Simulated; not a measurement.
# C₂H₆SSi: one molecule under many settings, part 2 of 2

Gaussian basis; the settings change from run to run.

## (7) B3LYP5/def2-SVP

Options: finite nuclei.

Input file in.yaml:

```yaml
crystal:
  periodic: [false, false, false]
  atoms:
    - {symbol: C, position_ang: [-1.427423, 0.940361, -0.349553]}
    - {symbol: C, position_ang: [-0.376880, 0.692252, 0.428664]}
    - {symbol: Si, position_ang: [0.493127, -0.944778, 0.413154]}
    - {symbol: S, position_ang: [2.554395, -0.752510, -0.131290]}
    - {symbol: H, position_ang: [-1.827647, 0.187293, -1.023359]}
    - {symbol: H, position_ang: [-1.935812, 1.900640, -0.349851]}
    - {symbol: H, position_ang: [-0.009617, 1.481918, 1.081576]}
    - {symbol: H, position_ang: [-0.240793, -1.838751, -0.521168]}
    - {symbol: H, position_ang: [0.556816, -1.558989, 1.763662]}
    - {symbol: H, position_ang: [2.296738, -0.158537, -1.308936]}
basis:
  gaussian: {orbitals: def2-SVP, nuclear_model: gaussian}
hamiltonian: {xc: {name: B3LYP5}}
```

Command:

```
> dft run in.yaml --threads 2 --pin off --events-out ev --progress --plain --max-ram 4352MiB
```

The program printed, shortened:

```text
Functional definition: B3LYP5
  name "B3LYP5"
  cite "Stephens, Devlin, Chabalowski & Frisch, J. Phys. Chem. 98, 11623 (1994) doi:10.1021/j100096a001"
  cite "Becke, Phys. Rev. A 38, 3098 (1988) doi:10.1103/PhysRevA.38.3098"
  cite "Lee, Yang & Parr, Phys. Rev. B 37, 785 (1988) doi:10.1103/PhysRevB.37.785"
  cite "Vosko, Wilk & Nusair, Can. J. Phys. 58, 1200 (1980) doi:10.1139/p80-159"
[...]
1065 factors; their error is unknown
[...]
mean field -20873.60588591 eV, -767.0908676691 hartree, gradient 1.9e-5 eV, S^2 0.000000; 0 other end points of the search recorded, 0 dependent functions left out
reference -20873.60612429 eV, -767.0908764293 hartree; 24, 24 occupied and 70, 70 virtual orbitals, 1065 factors
Total energy: -20873.60612429 eV, -767.0908764293 hartree
```

It took 1.5 s on 2 threads of Arm Neoverse V1, shared host.

## (8) LC-wPBE/6-31++G**

This run has unrestricted orbitals, density fitting with def2-universal-jkfit.

in.yaml, as its differences from that of step 7:

```diff
@@ -14,3 +14,5 @@
 basis:
-  gaussian: {orbitals: def2-SVP, nuclear_model: gaussian}
-hamiltonian: {xc: {name: B3LYP5}}
+  gaussian: {orbitals: "6-31++G**", fitting: {mean_field: def2-universal-jkfit}}
+magnetization: {spin_polarized: true, initial_magnetization: 0}
+hamiltonian: {xc: {name: LC-wPBE}}
+output: {forces: true}
```

Same command.

The program printed, shortened:

```text
Functional definition: LC-wPBE
  name "LC-wPBE"
  cite "Vydrov & Scuseria, J. Chem. Phys. 125, 234109 (2006) doi:10.1063/1.2409292"
  cite "Heyd & Scuseria, J. Chem. Phys. 120, 7274 (2004) doi:10.1063/1.1668634"
  cite "Ernzerhof & Perdew, J. Chem. Phys. 109, 3313 (1998) doi:10.1063/1.476928"
  cite "Perdew, Burke & Ernzerhof, Phys. Rev. Lett. 77, 3865 (1996) doi:10.1103/PhysRevLett.77.3865"
  parent pbe
[...]
514 factors; integrals over basis functions are off by at most 3.3e-1 eV
514 factors; integrals over basis functions are off by at most 2.5e-4 eV
[...]
mean field -20877.04515967 eV, -767.2172586485 hartree, gradient 8.6e-5 eV, S^2 0.000000; 0 other end points of the search recorded, 0 dependent functions left out
[...]
reference -20877.04515969 eV, -767.2172586491 hartree; 24, 24 occupied and 96, 96 virtual orbitals, 514 factors
Total energy: -20877.04515969 eV, -767.2172586491 hartree
Atom 0 at    -1.427423     0.940361    -0.349553 Å, force    -0.061403     0.019002    -0.040617 eV/Å
Atom 1 at    -0.376880     0.692252     0.428664 Å, force     0.060607     0.044868     0.022800 eV/Å
Atom 2 at     0.493127    -0.944778     0.413154 Å, force     0.102258    -0.192084     0.145806 eV/Å
Atom 3 at     2.554395    -0.752510    -0.131290 Å, force    -0.166873     0.072696    -0.166384 eV/Å
Atom 4 at    -1.827647     0.187293    -1.023359 Å, force    -0.033689    -0.027334    -0.042891 eV/Å
Atom 5 at    -1.935812     1.900640    -0.349851 Å, force    -0.017797     0.038959     0.012625 eV/Å
Atom 6 at    -0.009617     1.481918     1.081576 Å, force    -0.002526     0.038432     0.023883 eV/Å
Atom 7 at    -0.240793    -1.838751    -0.521168 Å, force     0.052714     0.031856     0.007028 eV/Å
Atom 8 at     0.556816    -1.558989     1.763662 Å, force    -0.031861     0.026683    -0.058556 eV/Å
Atom 9 at     2.296738    -0.158537    -1.308936 Å, force     0.098570    -0.053079     0.096306 eV/Å
Dipole moment:    -0.390108     0.210482    -0.142560 e Å
```

Run time: 4.8 s. Hardware: 2 threads of Arm Neoverse V1, shared host.

Largest force 0.262 eV/Å, dipole 2.24 D, ⟨S²⟩ 0.000.

## (9) CAM-B3LYP/def2-TZVPD

This run has D3(BJ) with three-body dispersion.

in.yaml, as its differences from that of step 8:

```diff
@@ -14,5 +14,4 @@
 basis:
-  gaussian: {orbitals: "6-31++G**", fitting: {mean_field: def2-universal-jkfit}}
-magnetization: {spin_polarized: true, initial_magnetization: 0}
-hamiltonian: {xc: {name: LC-wPBE}}
+  gaussian: {orbitals: def2-TZVPD}
+hamiltonian: {xc: {name: CAM-B3LYP}, dispersion: d3bjatm}
 output: {forces: true}
```

The command is unchanged.

The program printed, shortened:

```text
Functional definition: CAM-B3LYP
  name "CAM-B3LYP"
  cite "Yanai, Tew & Handy, Chem. Phys. Lett. 393, 51 (2004) doi:10.1016/j.cplett.2004.06.011"
  cite "Iikura, Tsuneda, Yanai & Hirao, J. Chem. Phys. 115, 3540 (2001) doi:10.1063/1.1383587"
  cite "Becke, Phys. Rev. A 38, 3098 (1988) doi:10.1103/PhysRevA.38.3098"
  cite "Lee, Yang & Parr, Phys. Rev. B 37, 785 (1988) doi:10.1103/PhysRevB.37.785"
  cite "Vosko, Wilk & Nusair, Can. J. Phys. 58, 1200 (1980) doi:10.1139/p80-159"
[...]
  # Exact exchange under (alpha + beta erf(omega r))/r, Becke's under what is left of 1/r.
[...]
1234 factors; their error is unknown
517 factors; integrals over basis functions are off by at most 3.6e-5 eV
[...]
mean field -20885.55158061 eV, -767.5298638520 hartree, gradient 1.4e-5 eV, S^2 0.000000; 0 other end points of the search recorded, 0 dependent functions left out
[...]
Atom 0 at    -1.427423     0.940361    -0.349553 Å, force     0.123958    -0.010200     0.106513 eV/Å
Atom 1 at    -0.376880     0.692252     0.428664 Å, force    -0.131838     0.020797    -0.113580 eV/Å
Atom 2 at     0.493127    -0.944778     0.413154 Å, force    -0.094231    -0.111004     0.084662 eV/Å
Atom 3 at     2.554395    -0.752510    -0.131290 Å, force    -0.041942     0.046765    -0.100632 eV/Å
Atom 4 at    -1.827647     0.187293    -1.023359 Å, force     0.028635     0.057260     0.048552 eV/Å
Atom 5 at    -1.935812     1.900640    -0.349851 Å, force     0.040610    -0.072858     0.003422 eV/Å
Atom 6 at    -0.009617     1.481918     1.081576 Å, force    -0.040233    -0.046697    -0.052502 eV/Å
Atom 7 at    -0.240793    -1.838751    -0.521168 Å, force     0.082609     0.090477     0.089427 eV/Å
Atom 8 at     0.556816    -1.558989     1.763662 Å, force    -0.020048     0.060414    -0.129198 eV/Å
Atom 9 at     2.296738    -0.158537    -1.308936 Å, force     0.052478    -0.034953     0.063337 eV/Å
Dipole moment:    -0.301735     0.192159    -0.108024 e Å
```

Run time: 9.5 s. Hardware: 2 threads of Arm Neoverse V1, shared host; peak memory 0.71 GiB.

Largest force 0.175 eV/Å, dipole 1.79 D.

## (10) CAM-B3LYP/pcseg-2

Options: charge +1, multiplicity 2, coordinates scaled by 1.12, D3(BJ) dispersion, high accuracy, the search for lower states set to full.

Input file in.yaml:

```yaml
crystal:
  periodic: [false, false, false]
  atoms:
    - {symbol: C, position_ang: [-1.598714, 1.053205, -0.391499]}
    - {symbol: C, position_ang: [-0.422106, 0.775323, 0.480103]}
    - {symbol: Si, position_ang: [0.552302, -1.058152, 0.462733]}
    - {symbol: S, position_ang: [2.860922, -0.842811, -0.147044]}
    - {symbol: H, position_ang: [-2.046965, 0.209768, -1.146162]}
    - {symbol: H, position_ang: [-2.168110, 2.128717, -0.391833]}
    - {symbol: H, position_ang: [-0.010772, 1.659748, 1.211365]}
    - {symbol: H, position_ang: [-0.269688, -2.059401, -0.583708]}
    - {symbol: H, position_ang: [0.623633, -1.746067, 1.975302]}
    - {symbol: H, position_ang: [2.572347, -0.177561, -1.466009]}
basis:
  gaussian: {orbitals: pcseg-2}
total_charge: 1
magnetization: {spin_polarized: true, initial_magnetization: 1}
hamiltonian: {xc: {name: CAM-B3LYP}, dispersion: d3bj}
accuracy: high
scf: {lower_state_search: full}
output: {forces: true}
```

The command is unchanged.

The program printed, shortened:

```text
Functional definition: CAM-B3LYP
  name "CAM-B3LYP"
  cite "Yanai, Tew & Handy, Chem. Phys. Lett. 393, 51 (2004) doi:10.1016/j.cplett.2004.06.011"
  cite "Iikura, Tsuneda, Yanai & Hirao, J. Chem. Phys. 115, 3540 (2001) doi:10.1063/1.1383587"
  cite "Becke, Phys. Rev. A 38, 3098 (1988) doi:10.1103/PhysRevA.38.3098"
  cite "Lee, Yang & Parr, Phys. Rev. B 37, 785 (1988) doi:10.1103/PhysRevB.37.785"
  cite "Vosko, Wilk & Nusair, Can. J. Phys. 58, 1200 (1980) doi:10.1139/p80-159"
[...]
  # Exact exchange under (alpha + beta erf(omega r))/r, Becke's under what is left of 1/r.
[...]
3853 factors; integrals over basis functions are off by at most 2.9e-8 eV
605 factors; integrals over basis functions are off by at most 2.2e-9 eV
[...]
mean field -20873.66755685 eV, -767.0931340343 hartree, gradient 6.8e-8 eV, S^2 0.763317; 9 other end points of the search recorded, 0 dependent functions left out
[...]
Atom 0 at    -1.598714     1.053205    -0.391499 Å, force     2.235074    -0.799822     1.252944 eV/Å
Atom 1 at    -0.422106     0.775323     0.480103 Å, force    -2.000541     1.350331    -1.660230 eV/Å
Atom 2 at     0.552302    -1.058152     0.462733 Å, force    -2.473470     0.037286     0.938170 eV/Å
Atom 3 at     2.860922    -0.842811    -0.147044 Å, force    -1.901385     1.231709    -2.137989 eV/Å
Atom 4 at    -2.046965     0.209768    -1.146162 Å, force     1.325652     2.300691     2.057904 eV/Å
Atom 5 at    -2.168110     2.128717    -0.391833 Å, force     1.584553    -2.978266     0.277150 eV/Å
Atom 6 at    -0.010772     1.659748     1.211365 Å, force    -1.085729    -2.427071    -2.037864 eV/Å
Atom 7 at    -0.269688    -2.059401    -0.583708 Å, force     1.555602     1.420496     1.244750 eV/Å
Atom 8 at     0.623633    -1.746067     1.975302 Å, force     0.210921     1.074221    -2.261788 eV/Å
Atom 9 at     2.572347    -0.177561    -1.466009 Å, force     0.549321    -1.209575     2.326951 eV/Å
Dipole moment:     0.218205    -0.000824    -0.319467 e Å
```

It took 3 min on 2 threads of Arm Neoverse V1, shared host; peak memory 1.7 GiB.

Largest force 3.385 eV/Å, ⟨S²⟩ 0.763.

## (11) The runs in one table

```tsv
level	charge	multiplicity	geometry	functions	energy (eV)	time
B3LYP/aug-cc-pVDZ	0	1	scaled	154	-20877.958	10 s
wPBEh/aug-pcseg-2	0	1	shaken	330	-20874.729	23 s
PBE/def2-mTZVP	0	1	relaxed	100	-20873.710	3 s
revPBE0/aug-pcseg-2	0	1	relaxed	330	-20925.439	82 s
wB97M-V/ANO-RCC-VTZP	0	1	relaxed	212	-20931.025	10 s
B3LYP5/def2-SVP	0	1	relaxed	94	-20873.606	1.5 s
LC-wPBE/6-31++G**	0	1	relaxed	120	-20877.045	4.8 s
CAM-B3LYP/def2-TZVPD	0	1	relaxed	217	-20885.749	9.5 s
CAM-B3LYP/pcseg-2	1	2	scaled	212	-20873.855	3 min
```

## (12) Summary of results

This closing draws on all 2 parts.

| quantity | value |
| --- | --- |
| runs | 9 |
| quickest | B3LYP5/def2-SVP, 1.5 s |
| slowest | CAM-B3LYP/pcseg-2, 3 min |
| spread of total energies, same state and geometry | 57.4 eV |
| dipole, same state and geometry | 1.79 to 2.24 D |

CAM-B3LYP/pcseg-2 took 120 times as long as B3LYP5/def2-SVP. The jobs differ in tasks and options as well as level. The totals spread over 57 eV; they can't be compared across methods or bases. Some of these runs are scalar-relativistic and others not, which shifts the totals of all-electron atoms past neon by eV; core potentials, where a basis has them, take the core out of the total altogether. At the PBE0-D4/def2-TZVP geometry and in the same state, runs without warnings or point charges leave forces up to 0.64 eV/Å (PBE/def2-mTZVP), against 18.0 eV/Å where the atoms were moved. At that geometry and state the dipole changes by 25 % between the lowest and highest value.
